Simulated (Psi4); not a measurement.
# PbO (SMILES [O][Pb]): PBE/def2-SVP (Cholesky decomposition, core potential, cholesky tolerance 1e-05, sweep point 7)

What is the vertical ionisation energy of PbO at PBE/def2-SVP (Cholesky decomposition, core potential, cholesky tolerance 1e-05, sweep point 7)? 

The calculation is run with Psi4 1.11.

**Experimental background.**

The most precise values concern the v = 5 level of the excited C′ state of ²⁰⁸PbO. Double-resonance laser spectroscopy of the a–C′ band, on isotopically enriched vapour at 973 K, gives a rotational constant B₅ = 0.2395 ± 0.0003 cm⁻¹ [1]. Vibrational averaging puts B₅ below the equilibrium constant of C′. The vibrational energy is G(5) = 2625.1 ± 0.1 cm⁻¹, taking Te = 24947 cm⁻¹ from earlier work [1]; a revised Te would shift G(5) equally in the opposite sense.

Four other states were seen in emission to the ground state X from flames of lead vapour and ozone at 500–600 K [2]. The a–X (0,0) band lies at 15912 cm⁻¹ from a fit to band heads, and the B–X (0,0) head was observed at 22178 cm⁻¹ [2]. The terms linear in v′ are 478.4 cm⁻¹ for a and 502.0 cm⁻¹ for B, with quadratic terms of −2.5 and −3.8 cm⁻¹ [2]. The authors regard earlier literature constants for a, A and B as better determined than their own [2]. Minimum-to-minimum energies lie above the (0,0) positions by roughly 0.01–0.02 eV, since X has the larger zero-point energy.

For A, the part of the emission that follows laser excitation of the ozone gives a (0,0) head at 19708 cm⁻¹ and a linear term of 441.9 cm⁻¹, under a tentative assignment [2]. Individual heads depart from the A and b fits by up to several tens of cm⁻¹ [2].

The b state has a linear term of 441.0 cm⁻¹ and a head at 16297 cm⁻¹ assigned as (0,0) [2]. This assignment is tentative: the numbering rests on band positions without isotope shifts and could be off by a whole vibrational quantum.

Sources

[1] "Preparation and detection of states with simultaneous spin alignment and molecular orientation in PbO" (2008, arXiv:0807.4851)
[2] "A Study of the Chemiluminescence of the Pb + O3 Reactions" (1976, doi:10.6028/jres.080A.018)

The runs below aren't set against these values.

### Step 1. The molecule

PbO: 2 atoms, total charge 0, spin state singlet. SMILES: `[O][Pb]`. The bond length is the measured one.

Bond lengths: O1–Pb2 1.922 Å.

### Step 2. The energy at PBE/def2-SVP (Cholesky decomposition, core potential, cholesky tolerance 1e-05, sweep point 7)

Input file input.inp:

```
memory 1.6 GB

molecule {
  O      0.000000     0.000000     0.000000
  Pb     0.000000     0.000000     1.921813
  symmetry c1
}

set {
  basis def2-SVP
  puream true
  scf_type cd
  dft_radial_points 99
  dft_spherical_points 590
  cholesky_tolerance 1e-05
}

result, w = energy("pbe", return_wfn=True)
```

Run with:

```console
$ psi4 input.inp input.out -n 1
```

input.out:

```text
[...]
    !!!  WARNING: ECP capability is in beta. Please check occupations closely.  !!!
[...]
  Running in c1 symmetry.
[...]
  Nuclear repulsion =   48.462149583710804
[...]
  Multiplicity = 1
[...]
  Nalpha       = 15
  Nbeta        = 15
[...]
    Number of basis functions: 40
[...]
   @RKS iter   1:  -267.42611901604397   -1.06332e+00   2.62051e-02 DIIS/ADIIS
[...]
   @RKS iter  10:  -267.96958243770922   -1.47207e-08   5.45618e-07 DIIS
[...]
    Orbital Energies [Eh]
    ---------------------
    Doubly Occupied:
       1A    -18.719936     2A     -5.322449     3A     -3.198174
       4A     -3.198174     5A     -3.188001     6A     -0.838099
       7A     -0.784995     8A     -0.784995     9A     -0.776971
      10A     -0.776971    11A     -0.706207    12A     -0.428852
      13A     -0.224517    14A     -0.224517    15A     -0.220006
[...]
  @RKS Final Energy:  -267.96958243770922
   => Energetics <=
    Nuclear Repulsion Energy =             48.4621495837108043
    One-Electron Energy =                -536.8078325188812414
    Two-Electron Energy =                 244.9252045732592364
    DFT Exchange-Correlation Energy =     -24.5491040757980237
    Empirical Dispersion Energy =           0.0000000000000000
    VV10 Nonlocal Energy =                  0.0000000000000000
    Total Energy =                       -267.9695824377092208
[...]
 Multipole Moments:
 ------------------------------------------------------------------------------------
     Multipole            Electronic (a.u.)      Nuclear  (a.u.)        Total (a.u.)
 ------------------------------------------------------------------------------------
 L = 1.  Multiply by 2.5417464519 to convert [e a0] to [Debye]
 Dipole X            :          0.0000000            0.0000000            0.0000000
 Dipole Y            :         -0.0000000            0.0000000           -0.0000000
 Dipole Z            :         22.7518620          -21.2728729            1.4789891
 Magnitude           :                                                    1.4789891
[...]
```

Wall time 2.5 s (1 thread of AMD EPYC 9R45 (Zen 5), shared host); peak memory 0.32 GiB.

### Step 3. The doublet cation

Input file job.dat:

```
memory 1.6 GB

molecule m {
  1 2
  O      0.000000     0.000000     0.000000
  Pb     0.000000     0.000000     1.921813
  symmetry c1
}

set {
  basis def2-SVP
  reference uks
  puream true
  scf_type cd
  dft_radial_points 99
  dft_spherical_points 590
  cholesky_tolerance 1e-05
  maxiter 150
}

result, w = energy("pbe", return_wfn=True)
```

Run with:

```console
$ psi4 job.dat job.out -n 1
```

job.out:

```text
[...]
    !!!  WARNING: ECP capability is in beta. Please check occupations closely.  !!!
[...]
  Running in c1 symmetry.
[...]
  Nuclear repulsion =   48.462149583710804
[...]
  Multiplicity = 2
[...]
  Nalpha       = 15
  Nbeta        = 14
[...]
    Number of basis functions: 40
[...]
   @UKS iter   1:  -267.38134050113695   -1.01854e+00   1.72291e-02 DIIS/ADIIS
[...]
   @UKS iter  11:  -267.62036299220676   -1.27579e-09   1.88943e-07 DIIS
[...]
   @S^2 Observed:                7.579140844E-01
[...]
    Orbital Energies [Eh]
    ---------------------
    Alpha Occupied:
       1A    -19.041510     2A     -5.625731     3A     -3.498672
       4A     -3.498218     5A     -3.498218     6A     -1.156982
       7A     -1.082244     8A     -1.082244     9A     -1.080679
      10A     -1.080679    11A     -1.018873    12A     -0.726410
      13A     -0.556104    14A     -0.514156    15A     -0.514156
    Alpha Virtual:
      16A     -0.351761    17A     -0.351761    18A     -0.246626
      19A     -0.076673    20A     -0.006028    21A     -0.006028
      22A      0.023828    23A      0.044603    24A      0.044603
      25A      0.081799    26A      0.081800    27A      0.170920
[...]
  @UKS Final Energy:  -267.62036299220676
   => Energetics <=
    Nuclear Repulsion Energy =             48.4621495837108043
    One-Electron Energy =                -527.8253049682582514
    Two-Electron Energy =                 236.0290425791246207
    DFT Exchange-Correlation Energy =     -24.2862501867839420
    Empirical Dispersion Energy =           0.0000000000000000
    VV10 Nonlocal Energy =                  0.0000000000000000
    Total Energy =                       -267.6203629922067648
[...]
 Multipole Moments:
 ------------------------------------------------------------------------------------
     Multipole            Electronic (a.u.)      Nuclear  (a.u.)        Total (a.u.)
 ------------------------------------------------------------------------------------
 L = 1.  Multiply by 2.5417464519 to convert [e a0] to [Debye]
 Dipole X            :          0.0001524            0.0000000            0.0001524
 Dipole Y            :         -0.0002211            0.0000000           -0.0002211
 Dipole Z            :         22.3908684          -21.2728729            1.1179955
 Magnitude           :                                                    1.1179955
[...]
```

It took 3.3 s on 1 thread of AMD EPYC 9R45 (Zen 5), shared host; peak memory 0.33 GiB.

### Step 4. Results

At PBE/def2-SVP (Cholesky decomposition, core potential, cholesky tolerance 1e-05, sweep point 7):

```
                                          quantity          value
                         singlet PbO: total energy  -267.96958 Eh
                        singlet PbO: dipole moment         3.76 D
                          singlet PbO: HOMO energy       -5.99 eV
                          singlet PbO: LUMO energy       -2.71 eV
                        singlet PbO: HOMO–LUMO gap        3.28 eV
                      doublet cation: total energy  -267.62036 Eh
doublet cation: HOMO energy (highest over α and β)      -13.44 eV
 doublet cation: LUMO energy (lowest over α and β)      -13.02 eV
                              doublet cation: ⟨S²⟩          0.758
vertical ionisation energy (to the doublet cation)       9.503 eV
```

In words: The vertical ionisation energy comes to 9.50 eV (917 kJ/mol). The negative HOMO energy of the first species, 5.99 eV, lies 3.52 eV below that difference.
